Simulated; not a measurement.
# K2AgBiI6: a relaxation, part 3 of 3

Aim: relax the cell and atoms of K2AgBiI6.

DFT PBEsol, scalar-relativistic, plane waves, PAW. The steps go on from the part before.

### 4 Variant: mp_grid.shift [0.5, 0.5, 0.5], occupations.method cold, occupations.width 0.15

File input.yaml:

```yaml
crystal:
  lattice:
    - [0.0, 5.9416080816, 5.9416080816]
    - [5.9416080816, 0.0, 5.9416080816]
    - [5.9416080816, 5.9416080816, 0.0]
  atoms:
    - { symbol: K, position: [0.75, 0.75, 0.75] }
    - { symbol: K, position: [0.25, 0.25, 0.25] }
    - { symbol: Ag, position: [0.5, 0.5, 0.5] }
    - { symbol: Bi, position: [0.0, 0.0, 0.0] }
    - { symbol: I, position: [0.7443369619, 0.2556630381, 0.2556630381] }
    - { symbol: I, position: [0.2556630381, 0.2556630381, 0.7443369619] }
    - { symbol: I, position: [0.2556630381, 0.7443369619, 0.7443369619] }
    - { symbol: I, position: [0.2556630381, 0.7443369619, 0.2556630381] }
    - { symbol: I, position: [0.7443369619, 0.2556630381, 0.7443369619] }
    - { symbol: I, position: [0.7443369619, 0.7443369619, 0.2556630381] }
basis:
  ecutwfc: 420
kpoints:
  mp_grid: { grid: [4, 4, 4], shift: [0.5, 0.5, 0.5] }
hamiltonian:
  xc: pbesol
scf:
  occupations: { method: cold, width: 0.15 }
output:
  forces: true
  eigenvalues: true
  stress: true
```

Started as:

```sh
$ dft run input.yaml --threads 2 --pin off --max-ram 5120MiB --backend cpu --events-out ev --progress --plain --runs-dir out
```

What it wrote (excerpt; [...] marks lines left out):

```text
Warning: crystal.symmetry: narrowed to the stabiliser of the k-point mesh — unitary ops 48 → 12; excluded 36 operations that carry a point of the 4×4×4 mesh (shift [0.5, 0.5, 0.5]) off the mesh (the run samples exactly the mesh kpoints.mp_grid names, as under crystal.symmetry.detect: [...]
Warning: RAYON_NUM_THREADS=2 ignored (pool sized by the plan → 2); use --threads N
[...]
Pseudopotentials: kind: paw
Pseudopotential: K, paw, valence charge 9, recommended cutoff 420 eV (normal), K.paw
Pseudopotential: Ag, paw, valence charge 19, recommended cutoff 420 eV (normal), Ag.paw
[...]
  atom   2  K     -0.00012022    -0.00012022    -0.00012022
  atom   3  Ag     0.00000000    -0.00000000     0.00000000
  atom   4  Bi     0.00000000    -0.00000000    -0.00000000
  atom   5  I      0.00311895     0.00209587     0.00209587
  atom   6  I      0.00209587     0.00209587     0.00311895
  atom   7  I     -0.00311895    -0.00209587    -0.00209587
  atom   8  I      0.00209587     0.00311895     0.00209587
[...]
--- Stress (GPa, compression-positive) ---
       -0.019606      -0.004599      -0.004599
       -0.004599      -0.019606      -0.004599
       -0.004599      -0.004599      -0.019606
  P = ⅓ Tr σ = -0.0196 GPa (-0.196 kbar)
--- Band table (eV; the first three rows and the last of 10) ---
[...]
```

It took 12 s on 2 threads of Arm Neoverse V2, shared host; peak memory 0.98 GiB.

```csv
run,ending,energy change,pressure (GPa),gap (eV),force (eV/Å),cycles,time
step 3,converged,0,0.0,0.60,0.00,-,60 s
variant,converged,-0.8 meV/atom (σ→0),0.0,0.93,0.00,10,12 s
```

Changing the k-point mesh and smearing moves the energy by -0.8 meV/atom (σ→0 values), and the gap on the mesh goes from 0.60 to 0.93 eV. A gap read on a mesh depends on which points the mesh holds, and a coarse mesh shifts the density too.

### 5 Second relaxation, mesh chosen anew

File input.yaml:

```yaml
crystal:
  lattice:
    - [0.0, 5.9416080816, 5.9416080816]
    - [5.9416080816, 0.0, 5.9416080816]
    - [5.9416080816, 5.9416080816, 0.0]
  atoms:
    - { symbol: K, position: [0.75, 0.75, 0.75] }
    - { symbol: K, position: [0.25, 0.25, 0.25] }
    - { symbol: Ag, position: [0.5, 0.5, 0.5] }
    - { symbol: Bi, position: [0.0, 0.0, 0.0] }
    - { symbol: I, position: [0.7443369619, 0.2556630381, 0.2556630381] }
    - { symbol: I, position: [0.2556630381, 0.2556630381, 0.7443369619] }
    - { symbol: I, position: [0.2556630381, 0.7443369619, 0.7443369619] }
    - { symbol: I, position: [0.2556630381, 0.7443369619, 0.2556630381] }
    - { symbol: I, position: [0.7443369619, 0.2556630381, 0.7443369619] }
    - { symbol: I, position: [0.7443369619, 0.7443369619, 0.2556630381] }
basis:
  ecutwfc: 420
kpoints:
  mp_grid: { grid: [6, 6, 6] }
hamiltonian:
  xc: pbesol
scf:
  occupations: { method: gaussian, width: 0.02 }
output:
  forces: true
  stress: true
  eigenvalues: true
relax:
  adjacent_minimum: "off"
  f_tol: 0.005
  max_steps: 80
  cell: { stress_tol: 0.05 }
```

Started as:

```sh
$ dft run input.yaml --threads 2 --pin off --max-ram 5120MiB --backend cpu --events-out ev --progress --plain --runs-dir out
```

What it wrote:

```text
Warning: RAYON_NUM_THREADS=2 ignored (pool sized by the plan → 2); use --threads N
[... 9 set-up lines as earlier in the session ...]
Crystal: 10 atoms, lattice volume = 419.510 Å³
Basis set: ecut = 420 eV, 8099 PW (Γ), exchange–correlation on 120×120×120 points (8 copies of the dense FFT grid, shifted against one another)
Bands: 93, of which v1, the nominal top of the filled ones, is band 77 counted from 1 (76 counted from 0)
[... 1 set-up line as earlier in the session ...]
Space group: Fm-3m (ITA 225), of the structure as read, at distance tolerance 7.5e-5 Å
k-points: 16 of 216
[... 16 set-up lines as earlier in the session ...]
SCF iter   1: F=—  HF=-67397.501313 eV  |F-HF|=—  |Δ(HF+E_count)|=         —  Δρ=2.90e-3  dr2=3.93e-2  ethr=1.77e-3  ⟨swp⟩=8.2  Hψ=6439  notcnv=0  defer=30
preconditioner: auto → Resta (q_TF=auto, 2.309 Å⁻¹)  ε∞=3.0  [insulator: Δε(μ)=0.544 eV  Ē_g=10.838 eV  σ=0.020 eV  W_gap=1.00  n_scr=88 (ndim 8)  ℏωp=15.4 eV  f_vac=0.203  D(μ)=0.00/eV (n_scr^D=0)  ε∞_Penn≈3.0]
SCF iter   2: F=—  HF=-67397.492775 eV  |F-HF|=—  |Δ(HF+E_count)|=   8.54e-3  Δρ=1.12e-3  dr2=5.15e-3  ethr=2.55e-5  ⟨swp⟩=3.0  Hψ=3102  notcnv=0  defer=168
SCF iter   3: F=—  HF=-67397.492858 eV  |F-HF|=—  |Δ(HF+E_count)|=   8.35e-5  Δρ=5.55e-4  dr2=1.33e-3  ethr=3.34e-6  ⟨swp⟩=2.0  Hψ=1697  notcnv=0  defer=168
SCF iter   4: F=—  HF=-67397.493350 eV  |F-HF|=—  |Δ(HF+E_count)|=   4.92e-4  Δρ=1.30e-4  dr2=9.52e-5  ethr=8.62e-7  ⟨swp⟩=2.0  Hψ=2026  notcnv=0  defer=168
SCF iter   5: F=—  HF=-67397.493658 eV  |F-HF|=—  |Δ(HF+E_count)|=   3.08e-4  Δρ=3.32e-5  dr2=9.82e-6  ethr=6.18e-8  ⟨swp⟩=2.0  Hψ=1965  notcnv=0  defer=168
SCF iter   6: F=—  HF=-67397.493663 eV  |F-HF|=—  |Δ(HF+E_count)|=   5.10e-6  Δρ=9.28e-6  dr2=9.36e-7  ethr=6.38e-9  ⟨swp⟩=2.0  Hψ=1969  notcnv=0  defer=168
SCF iter   7: F=—  HF=-67397.493663 eV  |F-HF|=—  |Δ(HF+E_count)|=   6.81e-8  Δρ=3.44e-6  dr2=1.01e-7  ethr=6.07e-10  ⟨swp⟩=2.0  Hψ=1999  notcnv=0  defer=168
SCF iter   8: F=-67397.493663 eV  HF=-67397.493663 eV  |F-HF|=8.91e-9  |Δ(HF+E_count)|=   7.20e-9  Δρ=1.54e-6  dr2=1.71e-8  ethr=6.49e-11  ⟨swp⟩=17.5  Hψ=8747  notcnv=0
SCF 1 converged in 8 iterations: F = -67397.493663 eV  dr2 = 1.71e-8
relax step   1: F+E_penalty+E_count = -67397.49366344 eV  Δ(F+E_penalty+E_count) = +0.000e0 eV  max|allowed force component| = 2.699e-3 eV/Å  Δτ_max = 0.0000 Å  P = -0.019 GPa  Ω = 419.510 Å³  (8 SCF iters, dr2 threshold 1.00e-7 eV, accepted)
[... 2 set-up lines as earlier in the session ...]
iter 1 solved again at ethr=3.43e-7 eV; its pass at ethr=3.10e-3 eV (dr2=5.29e-4 eV) is discarded
SCF iter   1: F=—  HF=-67397.493435 eV  |F-HF|=—  |Δ(HF+E_count)|=         —  Δρ=2.06e-6  dr2=3.02e-8  ethr=3.43e-7  ⟨swp⟩=7.5  Hψ=10768  notcnv=0  defer=3
eigensolver tolerance schedule: the retry pair's looser diagonalisation over-reported the residual by 17528.54 of it (diagonalisation noise at an unbounded share of the residual, at the tolerance the schedule requests for it); recorded, not acted on — ethr = c·dr2/N_el stays at c = 1.0e-1
preconditioner: auto → Resta (q_TF=auto, 2.309 Å⁻¹)  ε∞=3.0  [insulator: Δε(μ)=0.598 eV  Ē_g=10.861 eV  σ=0.020 eV  W_gap=1.00  n_scr=88 (ndim 8)  ℏωp=15.4 eV  f_vac=0.194  D(μ)=0.00/eV (n_scr^D=0)  ε∞_Penn≈3.0]
SCF iter   2: F=—  HF=-67397.493663 eV  |F-HF|=—  |Δ(HF+E_count)|=   2.29e-4  Δρ=1.14e-6  dr2=6.84e-9  ethr=1.96e-11  ⟨swp⟩=4.0  Hψ=4488  notcnv=0  defer=1
SCF iter   3: F=—  HF=-67397.493663 eV  |F-HF|=—  |Δ(HF+E_count)|=   1.50e-9  Δρ=6.62e-7  dr2=2.22e-9  ethr=4.44e-12  ⟨swp⟩=2.9  Hψ=2663  notcnv=0  defer=1
SCF iter   4: F=—  HF=-67397.493663 eV  |F-HF|=—  |Δ(HF+E_count)|=  9.31e-10  Δρ=3.15e-7  dr2=4.76e-10  ethr=1.44e-12  ⟨swp⟩=2.0  Hψ=2623  notcnv=0  defer=1
SCF iter   5: F=—  HF=-67397.493663 eV  |F-HF|=—  |Δ(HF+E_count)|=  1.46e-11  Δρ=1.70e-7  dr2=1.46e-10  ethr=1.00e-12  ⟨swp⟩=2.0  Hψ=1709  notcnv=0  defer=1
SCF iter   6: F=-67397.493663 eV  HF=-67397.493663 eV  |F-HF|=5.82e-11  |Δ(HF+E_count)|=  4.37e-11  Δρ=5.87e-8  dr2=1.51e-11  ethr=1.00e-12  ⟨swp⟩=10.2  Hψ=6745  notcnv=0
SCF 2 converged in 6 iterations: F = -67397.493663 eV  dr2 = 1.51e-11
relax step   2: F+E_penalty+E_count = -67397.49366345 eV  Δ(F+E_penalty+E_count) = -9.197e-9 eV  max|allowed force component| = 2.675e-3 eV/Å  Δτ_max = 0.0000 Å  P = -0.019 GPa  Ω = 419.510 Å³  stress off target by 1.89e-2 GPa  SCF on the basis re-selected at this cell (its energy is not comparable with the rows above)  (6 SCF iters)
basis re-selected at this cell: Δ(F+E_penalty+E_count) = -9.197e-9 eV, ΔP = +0.000 GPa vs the last step (what re-selecting the basis moved, of the pressure what is left beyond the Pulay correction that the steps carried, after the strain that the cell walked since its last selection, with what the two solves' SCF thresholds leave and, on support functions, any second-order correction that the steps lacked; it is no measure of the basis error at this ecutwfc). This SCF's stress stands 1.89e-2 GPa from its target on what of the cell is left free (relax.cell.stress_tol is 5.00e-2 GPa) and its largest allowed force component is 2.67e-3 eV/Å (relax.f_tol is 5.00e-3 eV/Å): within both
SCF converged after 6 iterations
Free energy (F): -67397.493663 eV
Harris-Foulkes:  -67397.493663 eV  (|F-HF|=5.82e-11)
Internal energy: -67397.493663 eV  (E = F + TS)
E sigma→0 (E₀):  -67397.493663 eV
Fermi energy:    5.121917 eV
--- Per-component energies (eV) ---
  E_band       = -3211.437415
  E_kinetic    = 2470.504057
  E_local      = -21221.873151  (includes V_loc(G=0)·N_el)
  E_nonlocal   = 142.912930
  E_hartree    = 10066.254284
  E_xc         = -1361.959615
  E_vxc        = -1473.463523  (∫ρ·V_xc dr)
  E_paw        = -44288.579598  (= ΣΔE_a)
  E_vpaw       = -3262.025820  (= ΣTr[D̂ρ^β])
  E_aug_tail   = -0.000152  (compensation charges beyond the density's cutoff)
  E_ewald      = -13207.853533
  E_core_change = 3.101114  (= ΣΔE_core)
  E_smearing   = -0.000000  (= −TS)
  E_closure    = 0.000000  (closes the sum)
  Σ components = -67397.493663   (vs F -67397.493663, Δ=0.00e0)
--- Forces (eV/Å), atoms counted from 1 ---
  atom   1  K     -0.00000000     0.00000000     0.00000000
  atom   2  K      0.00000000    -0.00000000     0.00000000
  atom   3  Ag     0.00000000    -0.00000000     0.00000000
  atom   4  Bi    -0.00000000    -0.00000000    -0.00000000
  atom   5  I      0.00267486    -0.00000000     0.00000000
  atom   6  I      0.00000000     0.00000000     0.00267486
  atom   7  I     -0.00267486     0.00000000    -0.00000000
  atom   8  I      0.00000000     0.00267486     0.00000000
  atom   9  I     -0.00000000    -0.00267486     0.00000000
  atom  10  I     -0.00000000    -0.00000000    -0.00267486
  max |Σ_I F_I| component: 2.17e-18 eV/Å
--- Stress (GPa, compression-positive) ---
       -0.018919      -0.000000      -0.000000
       -0.000000      -0.018919       0.000000
        0.000000       0.000000      -0.018919
  P = ⅓ Tr σ = -0.0189 GPa (-0.189 kbar)
--- Band table (eV; the first three rows and the last of 16) ---
  k-point 0: bands = ["-86.0833", "-49.6184", "-49.6184", "-49.6184", "-39.5025", "-39.5020", "-39.5020", "-39.5019", "-39.5019", "-39.5019", "-39.4540", "-39.4540", "-39.4540", "-39.4535", "-39.4535", "-39.4535", "-39.4533", "-39.4533", "-39.4533", "-39.4528", "-39.4528", "-39.4528", "-39.3241", "-39.3240", "-39.3240", "-39.3240", "-39.3239", "-39.3239", "-39.3234", "-39.3234", "-39.3232", "-39.3232", "-39.3232", "-39.3229", "-25.4105", "-25.4104", "-18.2459", "-18.2459", "-18.2151", "-18.2151", "-18.2151", "-8.9306", "-8.9306", "-8.9306", "-8.9284", "-8.9284", "-8.9284", "-8.2156", "-7.1684", "-7.1684", "-7.1684", "-6.9228", "-6.9228", "-5.4289", "0.7022", "0.7022", "0.7049", "0.7049", "0.7049", "1.0426", "1.0426", "1.0426", "1.4637", "2.4968", "2.4968", "2.4968", "3.4340", "3.4340", "3.4340", "3.5717", "3.5717", "3.5717", "4.2057", "4.2057", "4.2057", "4.4014", "4.4014", "6.5490", "6.5490", "6.5490", "7.4693", "8.0155", "9.1777", "9.2876", "9.2876", "9.7064", "9.7064", "9.7064", "10.3844", "10.3844", "10.3844", "11.7740", "11.7740"]
  k-point 1: bands = ["-86.0833", "-49.6184", "-49.6184", "-49.6184", "-39.5025", "-39.5020", "-39.5020", "-39.5019", "-39.5019", "-39.5019", "-39.4539", "-39.4539", "-39.4539", "-39.4535", "-39.4535", "-39.4535", "-39.4533", "-39.4533", "-39.4533", "-39.4529", "-39.4529", "-39.4529", "-39.3241", "-39.3240", "-39.3240", "-39.3240", "-39.3239", "-39.3239", "-39.3234", "-39.3234", "-39.3232", "-39.3232", "-39.3232", "-39.3229", "-25.4105", "-25.4104", "-18.2459", "-18.2459", "-18.2151", "-18.2151", "-18.2151", "-8.9313", "-8.9306", "-8.9306", "-8.9301", "-8.9287", "-8.9287", "-8.1853", "-7.2363", "-7.1550", "-7.1550", "-6.9376", "-6.9376", "-5.3649", "0.4197", "0.4447", "0.4447", "1.0464", "1.0464", "1.0582", "1.1040", "1.1040", "1.7947", "2.4905", "2.5181", "2.5181", "3.3604", "3.3604", "3.4778", "3.5173", "3.5918", "3.5918", "3.9262", "3.9262", "4.1446", "4.2092", "4.2092", "6.2570", "6.9894", "6.9894", "7.6926", "8.1782", "9.3504", "9.4277", "9.4277", "9.7952", "9.8677", "9.8677", "10.4613", "10.4613", "10.4620", "11.6951", "11.6951"]
  k-point 2: bands = ["-86.0833", "-49.6184", "-49.6184", "-49.6184", "-39.5024", "-39.5020", "-39.5020", "-39.5020", "-39.5019", "-39.5019", "-39.4539", "-39.4538", "-39.4538", "-39.4536", "-39.4535", "-39.4535", "-39.4533", "-39.4533", "-39.4532", "-39.4530", "-39.4530", "-39.4529", "-39.3241", "-39.3240", "-39.3240", "-39.3240", "-39.3239", "-39.3239", "-39.3233", "-39.3233", "-39.3233", "-39.3233", "-39.3231", "-39.3229", "-25.4104", "-25.4104", "-18.2459", "-18.2459", "-18.2151", "-18.2151", "-18.2151", "-8.9335", "-8.9323", "-8.9306", "-8.9306", "-8.9295", "-8.9295", "-8.1140", "-7.3750", "-7.1205", "-7.1205", "-6.9750", "-6.9750", "-5.2434", "0.0801", "0.2991", "0.2991", "1.0873", "1.0873", "1.0874", "1.6190", "1.6190", "2.1259", "2.5605", "2.5605", "2.6004", "3.1505", "3.1505", "3.2094", "3.2094", "3.4449", "3.6014", "3.6947", "3.6947", "3.9871", "4.0588", "4.0588", "5.7085", "7.7365", "7.7365", "8.2283", "8.5911", "9.4887", "9.7277", "9.7277", "9.9323", "10.2788", "10.2788", "10.5492", "10.5492", "10.6554", "11.3223", "11.5480"]
  k-point 15: bands = ["-86.0833", "-49.6184", "-49.6184", "-49.6184", "-39.5023", "-39.5022", "-39.5020", "-39.5019", "-39.5019", "-39.5019", "-39.4539", "-39.4537", "-39.4536", "-39.4534", "-39.4534", "-39.4534", "-39.4534", "-39.4534", "-39.4534", "-39.4532", "-39.4531", "-39.4529", "-39.3241", "-39.3240", "-39.3240", "-39.3240", "-39.3240", "-39.3239", "-39.3234", "-39.3233", "-39.3232", "-39.3232", "-39.3232", "-39.3230", "-25.4104", "-25.4104", "-18.2459", "-18.2459", "-18.2151", "-18.2151", "-18.2151", "-8.9394", "-8.9354", "-8.9325", "-8.9295", "-8.9279", "-8.9276", "-8.0434", "-7.3458", "-7.1810", "-7.1736", "-7.0584", "-6.9490", "-5.1485", "0.2438", "0.8042", "0.8079", "0.8927", "0.9755", "1.0813", "1.1381", "1.1525", "1.9404", "2.4277", "2.4815", "2.7946", "2.9122", "2.9804", "3.1305", "3.3274", "3.3467", "3.4489", "3.5157", "3.6305", "3.9104", "4.0185", "4.7538", "7.0277", "7.0661", "7.1838", "9.2647", "9.4341", "9.4929", "9.5400", "10.1512", "10.2767", "10.4381", "10.4623", "10.5824", "10.7493", "10.8997", "11.0950", "11.2128"]
--- Relaxed structure (1 steps of the walk, 1 accepted, 1 SCFs on fresh bases) ---
  F+E_penalty+E_count = -67397.49366345 eV   max|allowed force component| = 2.675e-3 eV/Å   (the final SCF, on the basis selected at the relaxed cell)
  cell:  # Å, volume = 419.5097 Å³
    - [0.0, 5.9416080816, 5.9416080816]
    - [5.9416080816, 0.0, 5.9416080816]
    - [5.9416080816, 5.9416080816, 0.0]
  atoms:
    - { symbol: K, position: [0.7499999999999999, 0.7499999999999999, 0.7499999999999999] }
    - { symbol: K, position: [0.25, 0.25, 0.25] }
    - { symbol: Ag, position: [0.5, 0.5, 0.5] }
    - { symbol: Bi, position: [0.0, 0.0, 0.0] }
    - { symbol: I, position: [0.7443369619, 0.2556630381, 0.2556630381] }
    - { symbol: I, position: [0.2556630381, 0.2556630381, 0.7443369619] }
    - { symbol: I, position: [0.2556630381, 0.7443369619, 0.7443369619] }
    - { symbol: I, position: [0.2556630381, 0.7443369619, 0.2556630381] }
    - { symbol: I, position: [0.7443369619, 0.2556630381, 0.7443369619] }
    - { symbol: I, position: [0.7443369619, 0.7443369619, 0.2556630381] }
```

It took 41 s on 2 threads of Arm Neoverse V2, shared host; peak memory 1.1 GiB.

Step by step:

```csv
step,energy from step 1 (eV/cell),largest force component (eV/Å),pressure (GPa),volume (Å³)
1,0.0000,0.0027,-0.02,419.51
2,0.0000,0.0027,-0.02,419.51
```

Step 1 is the start. Step 2 repeats the geometry before it on a plane-wave basis chosen anew for that cell, so its energy need not be comparable with the rows above.

Lengths and angles in the start's conventional setting:

|  | before | after | change |
| --- | --- | --- | --- |
| a (Å) | 11.883 | 11.883 | 0.0 % |
| b (Å) | 11.883 | 11.883 | 0.0 % |
| c (Å) | 11.883 | 11.883 | 0.0 % |
| volume (Å³/atom) | 41.95 | 41.95 | 0.0 % |
| shortest distance (Å) | 2.904 | 2.904 | 0.0 % |
| space group (0.01 Å) | Fm-3m | Fm-3m | same |

The run keeps the 48 symmetry operations of the start, so it could not have lowered the symmetry.

### 6 Changing settings: occupations.method methfessel_paxton, occupations.width 0.001

input.yaml: that of step 5 with these lines changed.

```diff
@@ -23,11 +23,6 @@
 scf:
-  occupations: { method: gaussian, width: 0.02 }
+  occupations: { method: methfessel_paxton, width: 0.001 }
 output:
   forces: true
+  eigenvalues: true
   stress: true
-  eigenvalues: true
-relax:
-  adjacent_minimum: "off"
-  f_tol: 0.005
-  max_steps: 80
-  cell: { stress_tol: 0.05 }
```

Started as:

```sh
$ dft run input.yaml --threads 2 --pin off --max-ram 5120MiB --backend cpu --events-out ev --progress --plain --runs-dir out
```

What it wrote (excerpt; [...] marks lines left out):

```text
Warning: RAYON_NUM_THREADS=2 ignored (pool sized by the plan → 2); use --threads N
[...]
[... 5 set-up lines as earlier in the session ...]
[...]
  atom   5  I      0.00270976    -0.00000000     0.00000000
  atom   6  I     -0.00000000    -0.00000000     0.00270976
  atom   7  I     -0.00270976     0.00000000    -0.00000000
  atom   8  I      0.00000000     0.00270976    -0.00000000
[...]
--- Stress (GPa, compression-positive) ---
       -0.018930       0.000000      -0.000000
        0.000000      -0.018930      -0.000000
       -0.000000       0.000000      -0.018930
  P = ⅓ Tr σ = -0.0189 GPa (-0.189 kbar)
--- Band table (eV; the first three rows and the last of 16) ---
[...]
```

Wall time 16 s (2 threads of Arm Neoverse V2, shared host); peak memory 1.1 GiB.

```csv
run,ending,energy change,pressure (GPa),gap (eV),force (eV/Å),cycles,time
step 5,converged,0,0.0,0.60,0.00,-,41 s
variant,converged,0.0 meV/atom (σ→0),0.0,0.60,0.00,8,16 s
```

The changed input (smearing) leaves the energy the same to the digits printed.

### 7 Outcome

The summary covers parts 1 to 3. Changes of volume or cell count from the first structure of part 1.

| quantity | value |
| --- | --- |
| relaxed cell (conventional) | a = 11.883 Å, b = 11.883 Å, c = 11.883 Å, α = 90.00°, β = 90.00°, γ = 90.00° |
| space group (0.01 Å) | Fm-3m (No. 225) |
| volume | 41.95 Å³/atom |
| formation energy (elements from runs with the same settings, not shown) | -0.75 eV/atom |
| gap on the mesh | 0.60 eV |
| step 4, run with mp_grid.shift [0.5, 0.5, 0.5], occupations.method cold, occupations.width 0.15 (against step 3) | -0.8 meV/atom; the gap on the mesh goes from 0.60 to 0.93 eV |
| step 6, run with occupations.method methfessel_paxton, occupations.width 0.001 (against step 5) | 0.0 meV/atom |

In words: The relaxed volume is 6.6 % smaller than at the start. Spin-orbit coupling is left out, which matters for the bands of Bi, I.

These are semilocal Kohn-Sham gaps, which aren't the measured quantity. Such gaps usually fall short of the measured ones; spin-orbit coupling, left out here, narrows gaps with Bi, I, so the two errors partly cancel.
